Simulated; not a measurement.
# GaH− (doublet): HSE06, B2PLYP over a scan of the distance Ga1–H2, aug-cc-pVDZ, part 2 of 2

Gaussian basis; aug-cc-pVDZ, all electrons in the functionals, frozen cores in the correlation of double hybrids and RPA. The steps go on from the part before.

### 15 B2PLYP, 1.724 Å

in.yaml

```yaml
crystal:
  periodic: [false, false, false]
  atoms:
    - {symbol: Ga, position_ang: [0.000000, 0.000000, 0.000000]}
    - {symbol: H, position_ang: [0.000000, 0.000000, 1.724400]}
basis:
  gaussian: {orbitals: aug-cc-pVDZ}
total_charge: -1
magnetization: {spin_polarized: true, initial_magnetization: 1}
hamiltonian: {xc: {name: B2PLYP}}
correlation: {electrons: outside_noble_gas}
```

On the command line:

```sh
> dft run in.yaml --threads 1 --pin off --events-out ev --progress --plain --max-ram 2393MiB
```

Log (excerpt; [...] marks lines left out):

```text
Functional definition: B2PLYP
  name "B2PLYP"
  cite "Grimme, J. Chem. Phys. 124, 034108 (2006) doi:10.1063/1.2148954"
  cite "Becke, Phys. Rev. A 38, 3098 (1988) doi:10.1103/PhysRevA.38.3098"
  cite "Lee, Yang & Parr, Phys. Rev. B 37, 785 (1988) doi:10.1103/PhysRevB.37.785"
[...]
493 factors; integrals over basis functions are off by at most 5.5e-4 eV
[...]
mean field -52380.53757723 eV, -1924.9492511598 hartree, gradient 7.8e-6 eV, S^2 0.754076; 7 other end points of the search recorded, 0 dependent functions left out
14 core orbitals not correlated: weight in the atoms' cores, before any rotation towards them, 0.999 or more for the frozen orbitals, at most 0.001 for the correlated occupied ones
reference -52380.53768047 eV, -1924.9492549535 hartree; 3, 2 occupied and 28, 29 virtual orbitals, 493 factors
second order -2.15386621 eV of doubles, -0.00000000 eV of singles
Total energy: -52381.11922434 eV, -1924.9706262968 hartree
```

Run time: 2 s. Hardware: 1 thread of Arm Neoverse V2, shared host.

From the report: ⟨S²⟩ of the determinant 0.754 (pure doublet: 0.75).

### 16 B2PLYP, 1.854 Å

Changes to in.yaml since step 15:

```diff
@@ -4,3 +4,3 @@
     - {symbol: Ga, position_ang: [0.000000, 0.000000, 0.000000]}
-    - {symbol: H, position_ang: [0.000000, 0.000000, 1.724400]}
+    - {symbol: H, position_ang: [0.000000, 0.000000, 1.854000]}
 basis:
```

Same command.

Log (excerpt; [...] marks lines left out):

```text
Functional definition: B2PLYP
  name "B2PLYP"
  cite "Grimme, J. Chem. Phys. 124, 034108 (2006) doi:10.1063/1.2148954"
  cite "Becke, Phys. Rev. A 38, 3098 (1988) doi:10.1103/PhysRevA.38.3098"
  cite "Lee, Yang & Parr, Phys. Rev. B 37, 785 (1988) doi:10.1103/PhysRevB.37.785"
[...]
493 factors; integrals over basis functions are off by at most 4.3e-4 eV
[...]
mean field -52380.48013939 eV, -1924.9471403580 hartree, gradient 3.1e-6 eV, S^2 0.754056; 7 other end points of the search recorded, 0 dependent functions left out
14 core orbitals not correlated: weight in the atoms' cores, before any rotation towards them, 0.999 or more for the frozen orbitals, at most 0.000 for the correlated occupied ones
reference -52380.48024482 eV, -1924.9471442326 hartree; 3, 2 occupied and 28, 29 virtual orbitals, 493 factors
second order -2.18008872 eV of doubles, -0.00000000 eV of singles
Total energy: -52381.06886878 eV, -1924.9687757639 hartree
```

It took 1.9 s on 1 thread of Arm Neoverse V2, shared host.

From the report: ⟨S²⟩ of the determinant 0.754 (pure doublet: 0.75).

From 1.724 Å: +4.9 kJ/mol.

### 17 B2PLYP, 2.084 Å

Changes to in.yaml since step 16:

```diff
@@ -4,3 +4,3 @@
     - {symbol: Ga, position_ang: [0.000000, 0.000000, 0.000000]}
-    - {symbol: H, position_ang: [0.000000, 0.000000, 1.854000]}
+    - {symbol: H, position_ang: [0.000000, 0.000000, 2.084000]}
 basis:
```

Launched as before.

Log (excerpt; [...] marks lines left out):

```text
Functional definition: B2PLYP
  name "B2PLYP"
  cite "Grimme, J. Chem. Phys. 124, 034108 (2006) doi:10.1063/1.2148954"
  cite "Becke, Phys. Rev. A 38, 3098 (1988) doi:10.1103/PhysRevA.38.3098"
  cite "Lee, Yang & Parr, Phys. Rev. B 37, 785 (1988) doi:10.1103/PhysRevB.37.785"
[...]
493 factors; integrals over basis functions are off by at most 5.7e-4 eV
[...]
mean field -52380.24050604 eV, -1924.9383339949 hartree, gradient 7.8e-6 eV, S^2 0.754240; 5 other end points of the search recorded, 0 dependent functions left out
14 core orbitals not correlated: weight in the atoms' cores, before any rotation towards them, 1.000 or more for the frozen orbitals, at most 0.000 for the correlated occupied ones
reference -52380.24061440 eV, -1924.9383379768 hartree; 3, 2 occupied and 28, 29 virtual orbitals, 493 factors
second order -2.21756144 eV of doubles, -0.00000000 eV of singles
Total energy: -52380.83935599 eV, -1924.9603413244 hartree
```

Wall time 1.8 s (1 thread of Arm Neoverse V2, shared host).

From the report: ⟨S²⟩ of the determinant 0.754 (pure doublet: 0.75).

From 1.724 Å: +27.0 kJ/mol.

### 18 B2PLYP, 2.376 Å

Changes to in.yaml since step 17:

```diff
@@ -4,3 +4,3 @@
     - {symbol: Ga, position_ang: [0.000000, 0.000000, 0.000000]}
-    - {symbol: H, position_ang: [0.000000, 0.000000, 2.084000]}
+    - {symbol: H, position_ang: [0.000000, 0.000000, 2.376000]}
 basis:
```

The command is unchanged.

Log (excerpt; [...] marks lines left out):

```text
Functional definition: B2PLYP
  name "B2PLYP"
  cite "Grimme, J. Chem. Phys. 124, 034108 (2006) doi:10.1063/1.2148954"
  cite "Becke, Phys. Rev. A 38, 3098 (1988) doi:10.1103/PhysRevA.38.3098"
  cite "Lee, Yang & Parr, Phys. Rev. B 37, 785 (1988) doi:10.1103/PhysRevB.37.785"
[...]
493 factors; integrals over basis functions are off by at most 5.4e-4 eV
[...]
mean field -52379.87329559 eV, -1924.9248392595 hartree, gradient 4.7e-6 eV, S^2 0.755095; 5 other end points of the search recorded, 0 dependent functions left out
14 core orbitals not correlated: weight in the atoms' cores, before any rotation towards them, 1.000 or more for the frozen orbitals, at most 0.000 for the correlated occupied ones
reference -52379.87340604 eV, -1924.9248433185 hartree; 3, 2 occupied and 28, 29 virtual orbitals, 493 factors
second order -2.24152899 eV of doubles, -0.00000000 eV of singles
Total energy: -52380.47861886 eV, -1924.9470844796 hartree
```

It took 1.9 s on 1 thread of Arm Neoverse V2, shared host.

From the report: ⟨S²⟩ of the determinant 0.755 (pure doublet: 0.75).

From 1.724 Å: +61.8 kJ/mol.

### 19 B2PLYP, 2.747 Å

Changes to in.yaml since step 18:

```diff
@@ -4,3 +4,3 @@
     - {symbol: Ga, position_ang: [0.000000, 0.000000, 0.000000]}
-    - {symbol: H, position_ang: [0.000000, 0.000000, 2.376000]}
+    - {symbol: H, position_ang: [0.000000, 0.000000, 2.747000]}
 basis:
```

The command is unchanged.

Log (excerpt; [...] marks lines left out):

```text
Functional definition: B2PLYP
  name "B2PLYP"
  cite "Grimme, J. Chem. Phys. 124, 034108 (2006) doi:10.1063/1.2148954"
  cite "Becke, Phys. Rev. A 38, 3098 (1988) doi:10.1103/PhysRevA.38.3098"
  cite "Lee, Yang & Parr, Phys. Rev. B 37, 785 (1988) doi:10.1103/PhysRevB.37.785"
[...]
493 factors; integrals over basis functions are off by at most 6.9e-4 eV
[...]
mean field -52379.46181397 eV, -1924.9097175889 hartree, gradient 2.5e-6 eV, S^2 0.759405; 5 other end points of the search recorded, 0 dependent functions left out
14 core orbitals not correlated: weight in the atoms' cores, before any rotation towards them, 1.000 or more for the frozen orbitals, at most 0.000 for the correlated occupied ones
reference -52379.46192767 eV, -1924.9097217672 hartree; 3, 2 occupied and 28, 29 virtual orbitals, 493 factors
second order -2.23430580 eV of doubles, -0.00000000 eV of singles
Total energy: -52380.06519023 eV, -1924.9318912577 hartree
```

Wall time 1.9 s (1 thread of Arm Neoverse V2, shared host).

From the report: ⟨S²⟩ of the determinant 0.759 (pure doublet: 0.75).

From 1.724 Å: +101.7 kJ/mol.

### 20 B2PLYP, 3.221 Å

Changes to in.yaml since step 19:

```diff
@@ -4,3 +4,3 @@
     - {symbol: Ga, position_ang: [0.000000, 0.000000, 0.000000]}
-    - {symbol: H, position_ang: [0.000000, 0.000000, 2.747000]}
+    - {symbol: H, position_ang: [0.000000, 0.000000, 3.221000]}
 basis:
```

Launched as before.

Log (excerpt; [...] marks lines left out):

```text
Functional definition: B2PLYP
  name "B2PLYP"
  cite "Grimme, J. Chem. Phys. 124, 034108 (2006) doi:10.1063/1.2148954"
  cite "Becke, Phys. Rev. A 38, 3098 (1988) doi:10.1103/PhysRevA.38.3098"
  cite "Lee, Yang & Parr, Phys. Rev. B 37, 785 (1988) doi:10.1103/PhysRevB.37.785"
[...]
493 factors; integrals over basis functions are off by at most 6.0e-4 eV
[...]
mean field -52379.08400606 eV, -1924.8958334042 hartree, gradient 3.1e-6 eV, S^2 0.807571; 9 other end points of the search recorded, 0 dependent functions left out
14 core orbitals not correlated: weight in the atoms' cores, before any rotation towards them, 1.000 or more for the frozen orbitals, at most 0.000 for the correlated occupied ones
reference -52379.08412067 eV, -1924.8958376164 hartree; 3, 2 occupied and 28, 29 virtual orbitals, 493 factors
second order -2.16098458 eV of doubles, -0.00000000 eV of singles
Total energy: -52379.66758651 eV, -1924.9172795904 hartree
```

Wall time 4.5 s (1 thread of Arm Neoverse V2, shared host).

From the report: ⟨S²⟩ of the determinant 0.808 (pure doublet: 0.75).

From 1.724 Å: +140.1 kJ/mol.

### 21 B2PLYP, 3.738 Å

Changes to in.yaml since step 20:

```diff
@@ -4,3 +4,3 @@
     - {symbol: Ga, position_ang: [0.000000, 0.000000, 0.000000]}
-    - {symbol: H, position_ang: [0.000000, 0.000000, 3.221000]}
+    - {symbol: H, position_ang: [0.000000, 0.000000, 3.738000]}
 basis:
```

The command is unchanged.

Log (excerpt; [...] marks lines left out):

```text
Functional definition: B2PLYP
  name "B2PLYP"
  cite "Grimme, J. Chem. Phys. 124, 034108 (2006) doi:10.1063/1.2148954"
  cite "Becke, Phys. Rev. A 38, 3098 (1988) doi:10.1103/PhysRevA.38.3098"
  cite "Lee, Yang & Parr, Phys. Rev. B 37, 785 (1988) doi:10.1103/PhysRevB.37.785"
[...]
493 factors; integrals over basis functions are off by at most 4.7e-4 eV
[...]
mean field -52378.83365205 eV, -1924.8866330643 hartree, gradient 1.4e-6 eV, S^2 0.952092; 9 other end points of the search recorded, 0 dependent functions left out
14 core orbitals not correlated: weight in the atoms' cores, before any rotation towards them, 1.000 or more for the frozen orbitals, at most 0.000 for the correlated occupied ones
reference -52378.83376724 eV, -1924.8866372972 hartree; 3, 2 occupied and 28, 29 virtual orbitals, 493 factors
second order -2.01304210 eV of doubles, -0.00000000 eV of singles
Total energy: -52379.37728860 eV, -1924.9066113390 hartree
```

It took 6 s on 1 thread of Arm Neoverse V2, shared host.

From the report: ⟨S²⟩ of the determinant 0.952 (pure doublet: 0.75).

From 1.724 Å: +168.1 kJ/mol.

### 22 B2PLYP, 4.705 Å

Changes to in.yaml since step 21:

```diff
@@ -4,3 +4,3 @@
     - {symbol: Ga, position_ang: [0.000000, 0.000000, 0.000000]}
-    - {symbol: H, position_ang: [0.000000, 0.000000, 3.738000]}
+    - {symbol: H, position_ang: [0.000000, 0.000000, 4.705000]}
 basis:
```

The command is unchanged.

Log (excerpt; [...] marks lines left out):

```text
Functional definition: B2PLYP
  name "B2PLYP"
  cite "Grimme, J. Chem. Phys. 124, 034108 (2006) doi:10.1063/1.2148954"
  cite "Becke, Phys. Rev. A 38, 3098 (1988) doi:10.1103/PhysRevA.38.3098"
  cite "Lee, Yang & Parr, Phys. Rev. B 37, 785 (1988) doi:10.1103/PhysRevB.37.785"
[...]
493 factors; integrals over basis functions are off by at most 6.8e-4 eV
[...]
mean field -52378.60606874 eV, -1924.8782695317 hartree, gradient 1.1e-6 eV, S^2 1.110078; 14 other end points of the search recorded, 0 dependent functions left out
14 core orbitals not correlated: weight in the atoms' cores, before any rotation towards them, 1.000 or more for the frozen orbitals, at most 0.000 for the correlated occupied ones
reference -52378.60618946 eV, -1924.8782739683 hartree; 3, 2 occupied and 28, 29 virtual orbitals, 493 factors
second order -1.88503941 eV of doubles, -0.00000000 eV of singles
Total energy: -52379.11515010 eV, -1924.8969779269 hartree
```

Run time: 9 s. Hardware: 1 thread of Arm Neoverse V2, shared host.

From the report: ⟨S²⟩ of the determinant 1.110 (pure doublet: 0.75).

From 1.724 Å: +193.4 kJ/mol.

### 23 B2PLYP, 5.890 Å

Changes to in.yaml since step 22:

```diff
@@ -4,3 +4,3 @@
     - {symbol: Ga, position_ang: [0.000000, 0.000000, 0.000000]}
-    - {symbol: H, position_ang: [0.000000, 0.000000, 4.705000]}
+    - {symbol: H, position_ang: [0.000000, 0.000000, 5.890000]}
 basis:
```

Same command.

Log (excerpt; [...] marks lines left out):

```text
Functional definition: B2PLYP
  name "B2PLYP"
  cite "Grimme, J. Chem. Phys. 124, 034108 (2006) doi:10.1063/1.2148954"
  cite "Becke, Phys. Rev. A 38, 3098 (1988) doi:10.1103/PhysRevA.38.3098"
  cite "Lee, Yang & Parr, Phys. Rev. B 37, 785 (1988) doi:10.1103/PhysRevB.37.785"
[...]
493 factors; integrals over basis functions are off by at most 4.3e-4 eV
[...]
mean field -52378.50300198 eV, -1924.8744818984 hartree, gradient 8.7e-6 eV, S^2 1.187652; 16 other end points of the search recorded, 0 dependent functions left out
14 core orbitals not correlated: weight in the atoms' cores, before any rotation towards them, 1.000 or more for the frozen orbitals, at most 0.000 for the correlated occupied ones
reference -52378.50312853 eV, -1924.8744865490 hartree; 3, 2 occupied and 28, 29 virtual orbitals, 493 factors
second order -1.84607669 eV of doubles, -0.00000000 eV of singles
Total energy: -52379.00156924 eV, -1924.8928039070 hartree
```

Wall time 11 s (1 thread of Arm Neoverse V2, shared host).

From the report: ⟨S²⟩ of the determinant 1.188 (pure doublet: 0.75).

From 1.724 Å: +204.3 kJ/mol.

### 24 The comparison

The yardstick is full CI for this spin, exact in this basis with these frozen cores. It comes from earlier runs at the same points. Energies in kJ/mol, counted from 1.724 Å; blanks weren't run or aren't comparable.

| level | 1.355 Å | 1.532 Å | 1.724 Å | 1.854 Å | 2.084 Å | 2.376 Å | 2.747 Å | 3.221 Å | 3.738 Å | 4.705 Å | 5.890 Å |
| --- | --- | --- | --- | --- | --- | --- | --- | --- | --- | --- | --- |
| FCI | 89.3 | 18.8 | 0.0 | 3.8 | 24.2 | 56.9 | 94.7 | 131.1 | 158.0 | 186.6 | 202.1 |
| HSE06 | 82.4 | 16.0 | 0.0 | 5.3 | 28.1 | 64.1 | 105.4 | 144.3 | 170.2 | 191.2 | 196.7 |
| B2PLYP | 84.3 | 16.8 | 0.0 | 4.9 | 27.0 | 61.8 | 101.7 | 140.1 | 168.1 | 193.4 | 204.3 |

Largest miss and mean time a point (FCI took 13 s a point; shared hosts):

| level | largest miss (kJ/mol) | where | time a point |
| --- | --- | --- | --- |
| HSE06 | +13.2 | 3.221 Å | 6.5 s |
| B2PLYP | +10.1 | 3.738 Å | 4 s |

### 25 Outcome

The summary covers parts 1 to 2.

```
             quantity                   value
span of the FCI curve            202.1 kJ/mol
  largest miss, HSE06  +13.2 kJ/mol (3.221 Å)
 largest miss, B2PLYP  +10.1 kJ/mol (3.738 Å)
```

Of the functionals, B2PLYP keep the smallest largest miss at the points compared (at most 10.1 kJ/mol) and HSE06 strays most (13.2 kJ/mol, at 3.221 Å). HSE06, B2PLYP clearly break the spin symmetry at some points (⟨S²⟩ up to 0.44 above the pure value), so energy there is bought with a mixed spin. Functionals and the yardstick converge differently with the basis, so part of each miss in aug-cc-pVDZ is the basis.
